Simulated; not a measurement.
# BaMgF4: one candidate structure, part 2 of 3

Where does BaMgF4 go from the start given, structure listed in a database for this formula (Cmcm, No. 63)?

DFT PBEsol, scalar-relativistic, plane waves, PAW.

### Step 3. The relaxation

Contents of input.yaml:

```yaml
crystal:
  lattice:
    - [2.0809277, -7.10175377, 0.0]
    - [2.0809277, 7.10175377, 0.0]
    - [0.0, 0.0, 5.76608747]
  atoms:
    - { symbol: Ba, position: [0.14198015, 0.85801985, 0.25] }
    - { symbol: Ba, position: [0.85801985, 0.14198015, 0.75] }
    - { symbol: Mg, position: [0.59182365, 0.40817635, 0.75] }
    - { symbol: Mg, position: [0.40817635, 0.59182365, 0.25] }
    - { symbol: F, position: [0.68722159, 0.31277841, 0.51223098] }
    - { symbol: F, position: [0.31277841, 0.68722159, 0.48776902] }
    - { symbol: F, position: [0.68722159, 0.31277841, 0.98776902] }
    - { symbol: F, position: [0.31277841, 0.68722159, 0.01223098] }
    - { symbol: F, position: [0.5, 0.5, 0.5] }
    - { symbol: F, position: [0.5, 0.5, 0.0] }
    - { symbol: F, position: [0.08306159, 0.91693841, 0.75] }
    - { symbol: F, position: [0.91693841, 0.08306159, 0.25] }
basis:
  ecutwfc: 420
kpoints:
  mp_grid: { grid: [6, 6, 4] }
hamiltonian:
  xc: pbesol
scf:
  occupations: { method: gaussian, width: 0.02 }
output:
  forces: true
  stress: true
  eigenvalues: true
relax:
  adjacent_minimum: "off"
  f_tol: 0.01
  max_steps: 80
  cell: { stress_tol: 0.05 }
```

On the command line:

```sh
> dft run input.yaml --threads 1 --pin off --max-ram 2560MiB --backend cpu --events-out ev --progress --plain --runs-dir out
```

The log of the run:

```text
Warning: RAYON_NUM_THREADS=1 ignored (pool sized by the plan → 1); use --threads N
Engine: dft, aarch64-unknown-linux-gnu
Pseudopotentials: kind: paw
Pseudopotential: Ba, paw, valence charge 10, recommended cutoff 420 eV (normal), Ba.paw
Pseudopotential: Mg, paw, valence charge 10, recommended cutoff 420 eV (normal), Mg.paw
Pseudopotential: F, paw, valence charge 7, recommended cutoff 420 eV (normal), F.paw
Functional definition: PBEsol
  exchange = pbesol_x
  correlation = pbesol_c
Crystal: 12 atoms, lattice volume = 170.425 Å³
Basis set: ecut = 420 eV, 3315 PW (Γ), exchange–correlation on 100×100×80 points (8 copies of the dense FFT grid, shifted against one another)
Bands: 60, of which v1, the nominal top of the filled ones, is band 48 counted from 1 (47 counted from 0)
Symmetry: 8 space group operations
Space group: Cmcm (ITA 63), of the structure as read, at distance tolerance 5.5e-5 Å
k-points: 39 of 144
Non-local potential: Ba, projectors of the file, l = 0: 3, l = 1: 2, l = 2: 2, l = 3: 2
Non-local potential: Mg, projectors of the file, l = 0: 3, l = 1: 2, l = 2: 1
Non-local potential: F, projectors of the file, l = 0: 2, l = 1: 2, l = 2: 1
PAW form: soft (Blöchl's): semilocal exchange-correlation on the pseudo side does not see the compensation charge
PAW frozen core: Ba, regenerated for the run's functional, and the local potential with it (the file was generated under x = pbe(κ = 0.804, μ = 0.2195149727645171), c = pbe(β = 0.06672455060314922))
PAW frozen core: Mg, regenerated for the run's functional, and the local potential with it (the file was generated under x = pbe(κ = 0.804, μ = 0.2195149727645171), c = pbe(β = 0.06672455060314922))
PAW frozen core: F, regenerated for the run's functional, and the local potential with it (the file was generated under x = pbe(κ = 0.804, μ = 0.2195149727645171), c = pbe(β = 0.06672455060314922))
PAW one-centre angular grid: Ba, 194 points (default); XC on 64 Gauss nodes
PAW one-centre angular grid: Mg, 110 points (default); XC on 64 Gauss nodes
PAW one-centre angular grid: F, 110 points (default); XC on 64 Gauss nodes
Initial density: superposition of atomic densities (neutral atoms: chi_scale 0, normalization atom), corrected by the library's trained network
Initial wavefunctions: pseudopotential atomic-orbital guess
Functional: x = pbesol(κ = 0.804, μ = 0.12345679012345678), c = pbesol(β = 0.046)
SCF iter   1: F=—  HF=-21974.981295 eV  |F-HF|=—  |Δ(HF+E_count)|=         —  Δρ=1.32e-2  dr2=1.85e-1  ethr=1.77e-3  ⟨swp⟩=8.9  Hψ=11403  notcnv=0  defer=18
preconditioner: auto → Resta (q_TF=auto, 2.479 Å⁻¹)  ε∞=3.4  [insulator: Δε(μ)=6.933 eV  Ē_g=16.553 eV  σ=0.020 eV  W_gap=1.00  n_scr=44 (ndim 8)  ℏωp=25.4 eV  f_vac=0.052  D(μ)=0.00/eV (n_scr^D=0)  ε∞_Penn≈3.4]
SCF iter   2: F=—  HF=-21974.922243 eV  |F-HF|=—  |Δ(HF+E_count)|=   5.91e-2  Δρ=1.90e-3  dr2=2.27e-3  ethr=1.93e-4  ⟨swp⟩=2.8  Hψ=4568  notcnv=0  defer=194
SCF iter   3: F=—  HF=-21974.922423 eV  |F-HF|=—  |Δ(HF+E_count)|=   1.79e-4  Δρ=8.26e-4  dr2=8.35e-4  ethr=2.37e-6  ⟨swp⟩=2.0  Hψ=4145  notcnv=0  defer=195
SCF iter   4: F=—  HF=-21974.922775 eV  |F-HF|=—  |Δ(HF+E_count)|=   3.52e-4  Δρ=4.16e-4  dr2=1.73e-4  ethr=8.69e-7  ⟨swp⟩=2.2  Hψ=3068  notcnv=0  defer=195
SCF iter   5: F=—  HF=-21974.922796 eV  |F-HF|=—  |Δ(HF+E_count)|=   2.06e-5  Δρ=8.96e-5  dr2=8.35e-6  ethr=1.80e-7  ⟨swp⟩=2.0  Hψ=3525  notcnv=0  defer=195
SCF iter   6: F=—  HF=-21974.922878 eV  |F-HF|=—  |Δ(HF+E_count)|=   8.25e-5  Δρ=2.35e-5  dr2=8.15e-7  ethr=8.69e-9  ⟨swp⟩=2.0  Hψ=4010  notcnv=0  defer=195
SCF iter   7: F=-21974.922880 eV  HF=-21974.922880 eV  |F-HF|=1.31e-8  |Δ(HF+E_count)|=   1.82e-6  Δρ=7.35e-6  dr2=7.10e-8  ethr=1.04e-10  ⟨swp⟩=13.5  Hψ=12803  notcnv=0
SCF 1 converged in 7 iterations: F = -21974.922880 eV  dr2 = 7.10e-8
relax step   1: F+E_penalty+E_count = -21974.92287999 eV  Δ(F+E_penalty+E_count) = +0.000e0 eV  max|allowed force component| = 2.184e-1 eV/Å  Δτ_max = 0.0000 Å  P = -0.755 GPa  Ω = 170.425 Å³  (7 SCF iters, dr2 threshold 1.00e-7 eV, accepted)
Crystal: 12 atoms, lattice volume = 168.356 Å³
Basis set: ecut = 420 eV, 3283 PW (Γ), exchange–correlation on 100×100×80 points (8 copies of the dense FFT grid, shifted against one another)
Initial density: handed on by an earlier stage of this run
Initial wavefunctions: those handed on with the density
iter 1 solved again at ethr=3.30e-4 eV; its pass at ethr=3.10e-3 eV (dr2=3.16e-1 eV) is discarded
SCF iter   1: F=—  HF=-21974.985298 eV  |F-HF|=—  |Δ(HF+E_count)|=         —  Δρ=9.37e-3  dr2=3.16e-1  ethr=3.30e-4  ⟨swp⟩=3.1  Hψ=11508  notcnv=0
preconditioner: auto → Resta (q_TF=auto, 2.484 Å⁻¹)  ε∞=3.3  [insulator: Δε(μ)=6.871 eV  Ē_g=16.834 eV  σ=0.020 eV  W_gap=1.00  n_scr=44 (ndim 8)  ℏωp=25.6 eV  f_vac=0.046  D(μ)=0.00/eV (n_scr^D=0)  ε∞_Penn≈3.3]
SCF iter   2: F=—  HF=-21974.903232 eV  |F-HF|=—  |Δ(HF+E_count)|=   8.21e-2  Δρ=4.43e-3  dr2=7.25e-2  ethr=3.29e-4  ⟨swp⟩=4.1  Hψ=3837  notcnv=0
SCF iter   3: F=—  HF=-21974.881266 eV  |F-HF|=—  |Δ(HF+E_count)|=   2.20e-2  Δρ=1.25e-3  dr2=2.35e-3  ethr=7.56e-5  ⟨swp⟩=4.6  Hψ=4799  notcnv=0  defer=3
SCF iter   4: F=—  HF=-21974.881092 eV  |F-HF|=—  |Δ(HF+E_count)|=   1.73e-4  Δρ=7.93e-4  dr2=6.91e-4  ethr=2.44e-6  ⟨swp⟩=2.1  Hψ=4446  notcnv=0  defer=140
SCF iter   5: F=—  HF=-21974.881071 eV  |F-HF|=—  |Δ(HF+E_count)|=   2.18e-5  Δρ=1.35e-4  dr2=2.63e-5  ethr=7.20e-7  ⟨swp⟩=2.1  Hψ=3781  notcnv=0  defer=140
SCF iter   6: F=—  HF=-21974.881090 eV  |F-HF|=—  |Δ(HF+E_count)|=   1.95e-5  Δρ=7.63e-5  dr2=6.12e-6  ethr=2.74e-8  ⟨swp⟩=2.0  Hψ=3765  notcnv=0  defer=140
SCF iter   7: F=-21974.881090 eV  HF=-21974.881090 eV  |F-HF|=6.99e-8  |Δ(HF+E_count)|=   3.70e-7  Δρ=2.21e-5  dr2=4.92e-7  ethr=1.25e-9  ⟨swp⟩=10.7  Hψ=13541  notcnv=0
SCF 2 converged in 7 iterations: F = -21974.881090 eV  dr2 = 4.92e-7
relax step   2: F+E_penalty+E_count = -21974.88108989 eV  Δ(F+E_penalty+E_count) = +4.179e-2 eV  max|allowed force component| = 6.976e-1 eV/Å  Δτ_max = 0.1316 Å  P = +1.451 GPa  Ω = 168.356 Å³  energy of the carried Pulay correction = +7.683e-3 eV  (7 SCF iters, dr2 threshold 1.20e-6 eV, rejected (line search))
Crystal: 12 atoms, lattice volume = 169.065 Å³
Basis set: ecut = 420 eV, 3303 PW (Γ), exchange–correlation on 100×100×80 points (8 copies of the dense FFT grid, shifted against one another)
iter 1 solved again at ethr=1.76e-4 eV; its pass at ethr=3.10e-3 eV (dr2=1.68e-1 eV) is discarded
SCF iter   1: F=—  HF=-21975.009753 eV  |F-HF|=—  |Δ(HF+E_count)|=         —  Δρ=6.90e-3  dr2=1.81e-1  ethr=1.76e-4  ⟨swp⟩=3.2  Hψ=10085  notcnv=0  defer=1
preconditioner: auto → Resta (q_TF=auto, 2.483 Å⁻¹)  ε∞=3.3  [insulator: Δε(μ)=7.036 eV  Ē_g=16.737 eV  σ=0.020 eV  W_gap=1.00  n_scr=44 (ndim 8)  ℏωp=25.5 eV  f_vac=0.049  D(μ)=0.00/eV (n_scr^D=0)  ε∞_Penn≈3.3]
SCF iter   2: F=—  HF=-21974.962327 eV  |F-HF|=—  |Δ(HF+E_count)|=   4.74e-2  Δρ=3.17e-3  dr2=3.92e-2  ethr=1.76e-4  ⟨swp⟩=4.1  Hψ=3824  notcnv=0  defer=1
SCF iter   3: F=—  HF=-21974.950432 eV  |F-HF|=—  |Δ(HF+E_count)|=   1.19e-2  Δρ=1.17e-3  dr2=1.74e-3  ethr=4.09e-5  ⟨swp⟩=4.4  Hψ=4753  notcnv=0  defer=5
SCF iter   4: F=—  HF=-21974.950126 eV  |F-HF|=—  |Δ(HF+E_count)|=   3.06e-4  Δρ=4.21e-4  dr2=2.27e-4  ethr=1.81e-6  ⟨swp⟩=2.1  Hψ=4199  notcnv=0  defer=5
SCF iter   5: F=—  HF=-21974.950136 eV  |F-HF|=—  |Δ(HF+E_count)|=   1.01e-5  Δρ=9.17e-5  dr2=1.45e-5  ethr=2.37e-7  ⟨swp⟩=2.0  Hψ=3878  notcnv=0  defer=5
SCF iter   6: F=—  HF=-21974.950071 eV  |F-HF|=—  |Δ(HF+E_count)|=   6.53e-5  Δρ=7.44e-5  dr2=5.54e-6  ethr=1.51e-8  ⟨swp⟩=2.0  Hψ=4163  notcnv=0  defer=5
SCF iter   7: F=—  HF=-21974.950201 eV  |F-HF|=—  |Δ(HF+E_count)|=   1.30e-4  Δρ=1.08e-5  dr2=1.47e-7  ethr=5.77e-9  ⟨swp⟩=2.0  Hψ=3638  notcnv=0  defer=5
SCF iter   8: F=—  HF=-21974.950201 eV  |F-HF|=—  |Δ(HF+E_count)|=   1.92e-7  Δρ=3.18e-6  dr2=1.15e-8  ethr=1.53e-10  ⟨swp⟩=2.0  Hψ=3866  notcnv=0  defer=5
SCF iter   9: F=—  HF=-21974.950201 eV  |F-HF|=—  |Δ(HF+E_count)|=   1.52e-8  Δρ=2.80e-6  dr2=7.48e-9  ethr=1.20e-11  ⟨swp⟩=2.0  Hψ=4008  notcnv=0  defer=5
SCF iter  10: F=—  HF=-21974.950201 eV  |F-HF|=—  |Δ(HF+E_count)|=   1.56e-9  Δρ=3.22e-7  dr2=1.21e-10  ethr=7.79e-12  ⟨swp⟩=2.0  Hψ=3828  notcnv=0  defer=5
SCF iter  11: F=-21974.950201 eV  HF=-21974.950201 eV  |F-HF|=1.46e-11  |Δ(HF+E_count)|=  2.55e-10  Δρ=5.43e-8  dr2=4.54e-12  ethr=1.00e-12  ⟨swp⟩=6.3  Hψ=8796  notcnv=0
SCF 3 converged in 11 iterations: F = -21974.950201 eV  dr2 = 4.54e-12
relax step   3: F+E_penalty+E_count = -21974.95020141 eV  Δ(F+E_penalty+E_count) = -2.732e-2 eV  max|allowed force component| = 9.700e-2 eV/Å  Δτ_max = 0.0384 Å  P = +0.044 GPa  Ω = 169.065 Å³  energy of the carried Pulay correction = +5.040e-3 eV  (11 SCF iters, accepted)
[... 10 lines left out ...]
relax step   4: F+E_penalty+E_count = -21974.95212653 eV  Δ(F+E_penalty+E_count) = -1.925e-3 eV  max|allowed force component| = 7.768e-2 eV/Å  Δτ_max = 0.0140 Å  P = +0.069 GPa  Ω = 169.367 Å³  energy of the carried Pulay correction = +3.916e-3 eV  (5 SCF iters, dr2 threshold 5.88e-7 eV, accepted)
[... 11 lines left out ...]
relax step   5: F+E_penalty+E_count = -21974.95270640 eV  Δ(F+E_penalty+E_count) = -5.799e-4 eV  max|allowed force component| = 9.658e-3 eV/Å  Δτ_max = 0.0273 Å  P = +0.116 GPa  Ω = 169.817 Å³  energy of the carried Pulay correction = +2.249e-3 eV  (6 SCF iters, dr2 threshold 3.77e-7 eV, accepted)
[... 10 lines left out ...]
relax step   6: F+E_penalty+E_count = -21974.95165579 eV  Δ(F+E_penalty+E_count) = +1.051e-3 eV  max|allowed force component| = 3.231e-3 eV/Å  Δτ_max = 0.0040 Å  P = -0.027 GPa  Ω = 170.139 Å³  energy of the carried Pulay correction = +1.057e-3 eV  (5 SCF iters, dr2 threshold 5.91e-8 eV, accepted)
[... 11 lines left out ...]
relax step   7: F+E_penalty+E_count = -21974.95156005 eV  Δ(F+E_penalty+E_count) = +9.574e-5 eV  max|allowed force component| = 3.587e-3 eV/Å  Δτ_max = 0.0000 Å  P = -0.036 GPa  Ω = 170.139 Å³  stress off target by 1.20e-1 GPa  SCF on the basis re-selected at this cell (its energy is not comparable with the rows above)  (6 SCF iters)
[... 11 lines left out ...]
relax step   8: F+E_penalty+E_count = -21974.95151058 eV  Δ(F+E_penalty+E_count) = +4.946e-5 eV  max|allowed force component| = 2.345e-3 eV/Å  Δτ_max = 0.0019 Å  P = -0.000 GPa  Ω = 170.191 Å³  energy of the carried Pulay correction = -2.150e-4 eV  (5 SCF iters, dr2 threshold 3.58e-8 eV, accepted)
iter 1 solved again at ethr=1.07e-6 eV; its pass at ethr=3.10e-3 eV (dr2=1.03e-3 eV) is discarded
SCF iter   1: F=—  HF=-21974.951822 eV  |F-HF|=—  |Δ(HF+E_count)|=         —  Δρ=2.06e-5  dr2=9.08e-8  ethr=1.07e-6  ⟨swp⟩=4.3  Hψ=17475  notcnv=0
eigensolver tolerance schedule: the retry pair's looser diagonalisation over-reported the residual by 11345.13 of it (diagonalisation noise at an unbounded share of the residual, at the tolerance the schedule requests for it); recorded, not acted on — ethr = c·dr2/N_el stays at c = 1.0e-1
preconditioner: auto → Resta (q_TF=auto, 2.480 Å⁻¹)  ε∞=3.3  [insulator: Δε(μ)=7.069 eV  Ē_g=16.754 eV  σ=0.020 eV  W_gap=1.00  n_scr=44 (ndim 8)  ℏωp=25.5 eV  f_vac=0.050  D(μ)=0.00/eV (n_scr^D=0)  ε∞_Penn≈3.3]
SCF iter   2: F=—  HF=-21974.951666 eV  |F-HF|=—  |Δ(HF+E_count)|=   1.56e-4  Δρ=1.05e-5  dr2=2.95e-8  ethr=9.46e-11  ⟨swp⟩=3.2  Hψ=5229  notcnv=0
SCF iter   3: F=—  HF=-21974.951666 eV  |F-HF|=—  |Δ(HF+E_count)|=   5.94e-7  Δρ=3.70e-6  dr2=7.21e-9  ethr=3.08e-11  ⟨swp⟩=2.0  Hψ=3911  notcnv=0
SCF iter   4: F=—  HF=-21974.951666 eV  |F-HF|=—  |Δ(HF+E_count)|=   5.16e-8  Δρ=5.92e-7  dr2=6.18e-10  ethr=7.51e-12  ⟨swp⟩=2.0  Hψ=3851  notcnv=0
SCF iter   5: F=—  HF=-21974.951666 eV  |F-HF|=—  |Δ(HF+E_count)|=  1.96e-10  Δρ=3.29e-7  dr2=1.63e-10  ethr=1.00e-12  ⟨swp⟩=7.2  Hψ=9474  notcnv=0
SCF iter   6: F=-21974.951666 eV  HF=-21974.951666 eV  |F-HF|=1.09e-11  |Δ(HF+E_count)|=  2.98e-10  Δρ=1.73e-7  dr2=3.17e-11  ethr=1.00e-12  ⟨swp⟩=4.0  Hψ=8075  notcnv=0
SCF 9 converged in 6 iterations: F = -21974.951666 eV  dr2 = 3.17e-11
relax step   9: F+E_penalty+E_count = -21974.95166635 eV  Δ(F+E_penalty+E_count) = -1.558e-4 eV  max|allowed force component| = 2.322e-3 eV/Å  Δτ_max = 0.0000 Å  P = +0.001 GPa  Ω = 170.191 Å³  stress off target by 3.76e-3 GPa  SCF on the basis re-selected at this cell (its energy is not comparable with the rows above)  (6 SCF iters)
basis re-selected at this cell: Δ(F+E_penalty+E_count) = -1.558e-4 eV, ΔP = +0.002 GPa vs the last step (what re-selecting the basis moved, of the pressure what is left beyond the Pulay correction that the steps carried, after the strain that the cell walked since its last selection, with what the two solves' SCF thresholds leave and, on support functions, any second-order correction that the steps lacked; it is no measure of the basis error at this ecutwfc). This SCF's stress stands 3.76e-3 GPa from its target on what of the cell is left free (relax.cell.stress_tol is 5.00e-2 GPa) and its largest allowed force component is 2.32e-3 eV/Å (relax.f_tol is 1.00e-2 eV/Å): within both
SCF converged after 6 iterations
Free energy (F): -21974.951666 eV
Harris-Foulkes:  -21974.951666 eV  (|F-HF|=1.09e-11)
Internal energy: -21974.951666 eV  (E = F + TS)
E sigma→0 (E₀):  -21974.951666 eV
Fermi energy:    7.207319 eV
--- Per-component energies (eV) ---
  E_band       = -932.888422
  E_kinetic    = 2149.554103
  E_local      = -8665.290297  (includes V_loc(G=0)·N_el)
  E_nonlocal   = 897.861213
  E_hartree    = 3251.715834
  E_xc         = -1026.974437
  E_vxc        = -1165.828836  (∫ρ·V_xc dr)
  E_paw        = -12392.263281  (= ΣΔE_a)
  E_vpaw       = -652.632331  (= ΣTr[D̂ρ^β])
  E_aug_tail   = 0.016282  (compensation charges beyond the density's cutoff)
  E_ewald      = -6190.331215
  E_core_change = 0.760132  (= ΣΔE_core)
  E_smearing   = -0.000000  (= −TS)
  E_closure    = 0.000000  (closes the sum)
  Σ components = -21974.951666   (vs F -21974.951666, Δ=0.00e0)
--- Forces (eV/Å), atoms counted from 1 ---
  atom   1  Ba     0.00000000    -0.00068679     0.00000000
  atom   2  Ba     0.00000000     0.00068679     0.00000000
  atom   3  Mg     0.00000000    -0.00232208     0.00000000
  atom   4  Mg     0.00000000     0.00232208     0.00000000
  atom   5  F      0.00000000     0.00154467    -0.00034554
  atom   6  F      0.00000000    -0.00154467     0.00034554
  atom   7  F      0.00000000     0.00154467     0.00034554
  atom   8  F      0.00000000    -0.00154467    -0.00034554
  atom   9  F     -0.00000000     0.00000000     0.00000000
  atom  10  F     -0.00000000     0.00000000    -0.00000000
  atom  11  F      0.00000000    -0.00193794     0.00000000
  atom  12  F      0.00000000     0.00193794     0.00000000
  max |Σ_I F_I| component: 4.34e-19 eV/Å
--- Stress (GPa, compression-positive) ---
        0.000325       0.000000       0.000000
        0.000000       0.003756       0.000000
        0.000000       0.000000      -0.000107
  P = ⅓ Tr σ = 0.0013 GPa (0.013 kbar)
--- Band table (eV; the first three rows and the last of 39) ---
  k-point 0: bands = ["-66.4956", "-66.4955", "-33.4624", "-33.4594", "-33.4585", "-33.4582", "-33.4563", "-33.4544", "-19.4920", "-19.3351", "-16.2629", "-16.0178", "-15.8167", "-15.8131", "-15.7978", "-15.6062", "-15.4984", "-15.4764", "-4.5931", "-4.5640", "-4.5324", "-4.5315", "-4.4607", "-4.3144", "0.6931", "1.3920", "1.4478", "1.4985", "1.5033", "1.5471", "1.8806", "1.9138", "1.9493", "2.0956", "2.5274", "2.7941", "2.8973", "2.9246", "2.9522", "2.9625", "2.9851", "3.0036", "3.1971", "3.3804", "3.3950", "3.5302", "3.6271", "3.6385", "10.7416", "12.1838", "12.3059", "12.4641", "12.8948", "13.3929", "13.6025", "13.6903", "13.8760", "14.5967", "14.6819", "15.1433"]
  k-point 1: bands = ["-66.4956", "-66.4955", "-33.4621", "-33.4601", "-33.4585", "-33.4583", "-33.4558", "-33.4545", "-19.4647", "-19.3533", "-16.2460", "-16.1023", "-15.8474", "-15.8332", "-15.7184", "-15.6048", "-15.4877", "-15.4695", "-4.5837", "-4.5694", "-4.5523", "-4.4754", "-4.4462", "-4.2803", "0.8378", "1.3581", "1.3698", "1.5614", "1.6172", "1.6648", "1.7187", "1.9614", "2.0881", "2.1182", "2.5348", "2.6930", "2.6946", "2.7969", "2.8272", "3.0046", "3.0711", "3.1181", "3.1529", "3.2061", "3.3421", "3.5128", "3.5280", "3.5552", "11.2322", "12.1745", "12.4586", "12.6002", "13.0587", "13.3915", "13.3946", "13.5099", "13.9483", "14.7470", "14.7680", "15.0220"]
  k-point 2: bands = ["-66.4955", "-66.4955", "-33.4613", "-33.4613", "-33.4584", "-33.4584", "-33.4550", "-33.4550", "-19.4044", "-19.4044", "-16.1965", "-16.1965", "-15.8645", "-15.8645", "-15.6324", "-15.6324", "-15.4714", "-15.4714", "-4.5797", "-4.5797", "-4.5179", "-4.5179", "-4.3113", "-4.3113", "1.1179", "1.1179", "1.3655", "1.3655", "1.9206", "1.9206", "2.0541", "2.0541", "2.1615", "2.1615", "2.3307", "2.3307", "2.4084", "2.4084", "2.9547", "2.9547", "3.0450", "3.0450", "3.2793", "3.2793", "3.3508", "3.3508", "3.4809", "3.4809", "12.0232", "12.0232", "12.6024", "12.6024", "13.4167", "13.4167", "13.4329", "13.4329", "13.9748", "13.9748", "14.8705", "14.8705"]
  k-point 38: bands = ["-66.4955", "-66.4955", "-33.4613", "-33.4613", "-33.4584", "-33.4584", "-33.4549", "-33.4549", "-19.4034", "-19.4034", "-16.2111", "-16.2111", "-15.8743", "-15.8743", "-15.5991", "-15.5991", "-15.4798", "-15.4798", "-4.6027", "-4.6027", "-4.5185", "-4.5185", "-4.2896", "-4.2896", "1.0209", "1.0209", "1.4032", "1.4032", "1.8239", "1.8239", "2.0134", "2.0134", "2.3048", "2.3048", "2.3441", "2.3441", "2.6440", "2.6440", "2.9894", "2.9894", "3.0479", "3.0479", "3.1283", "3.1283", "3.3685", "3.3685", "3.3705", "3.3705", "11.9994", "11.9994", "12.9501", "12.9501", "13.4247", "13.4247", "13.4384", "13.4384", "14.0050", "14.0050", "14.8251", "14.8251"]
--- Relaxed structure (7 steps of the walk, 6 accepted, 2 SCFs on fresh bases) ---
  F+E_penalty+E_count = -21974.95166635 eV   max|allowed force component| = 2.322e-3 eV/Å   (the final SCF, on the basis selected at the relaxed cell)
  cell:  # Å, volume = 170.1907 Å³
    - [2.0720033609772095, -7.18159977206781, 0.0]
    - [2.0720033609772095, 7.18159977206781, 0.0]
    - [0.0, 0.0, 5.718658674199972]
  atoms:
    - { symbol: Ba, position: [0.14728503076608118, 0.8527149692339187, 0.24999999999999997] }
    - { symbol: Ba, position: [0.8527149692339187, 0.14728503076608118, 0.75] }
    - { symbol: Mg, position: [0.5910712849263593, 0.4089287150736406, 0.75] }
    - { symbol: Mg, position: [0.4089287150736406, 0.5910712849263593, 0.24999999999999997] }
    - { symbol: F, position: [0.6871069193263101, 0.3128930806736898, 0.5093770215020899] }
    - { symbol: F, position: [0.3128930806736898, 0.6871069193263101, 0.4906229784979101] }
    - { symbol: F, position: [0.6871069193263101, 0.3128930806736898, 0.9906229784979101] }
    - { symbol: F, position: [0.3128930806736898, 0.6871069193263101, 0.009377021502089912] }
    - { symbol: F, position: [0.49999999999999994, 0.49999999999999994, 0.49999999999999994] }
    - { symbol: F, position: [0.49999999999999994, 0.49999999999999994, 5.014155280052798e-20] }
    - { symbol: F, position: [0.08746169583683217, 0.9125383041631677, 0.75] }
    - { symbol: F, position: [0.9125383041631677, 0.08746169583683217, 0.24999999999999997] }
```

Run time: 5.1 min. Hardware: 1 thread of Arm Neoverse V1, shared host; peak memory 0.62 GiB.

The steps of the relaxation:

| step | energy from step 1 (eV/cell) | largest force component (eV/Å) | pressure (GPa) | volume (Å³) |
| --- | --- | --- | --- | --- |
| 1 | 0.0000 | 0.2184 | -0.76 | 170.43 |
| 2 | 0.0418 | 0.6976 | 1.45 | 168.36 |
| 3 | -0.0273 | 0.0970 | 0.04 | 169.07 |
| 4 | -0.0292 | 0.0777 | 0.07 | 169.37 |
| 5 | -0.0298 | 0.0097 | 0.12 | 169.82 |
| 6 | -0.0288 | 0.0032 | -0.03 | 170.14 |
| 7 | -0.0287 | 0.0036 | -0.04 | 170.14 |
| 8 | -0.0286 | 0.0023 | 0.00 | 170.19 |
| 9 | -0.0288 | 0.0023 | 0.00 | 170.19 |

Step 1 is the start. Steps 7, 9 each repeat the geometry before them on a plane-wave basis chosen anew, so the energy can jump there without any move. Step 2 was tried and not accepted.

Lengths and angles in the start's conventional setting:

|  | before | after | change |
| --- | --- | --- | --- |
| a (Å) | 4.162 | 4.144 | -0.4 % |
| b (Å) | 14.204 | 14.363 | +1.1 % |
| c (Å) | 5.766 | 5.719 | -0.8 % |
| volume (Å³/atom) | 14.20 | 14.18 | -0.1 % |
| shortest distance (Å) | 1.928 | 1.938 | +0.5 % |
| space group (0.01 Å) | Cmcm | Cmcm | same |

The run keeps the 8 symmetry operations of the start, so it could not have lowered the symmetry.

(Part 2 of 3 ends here.)
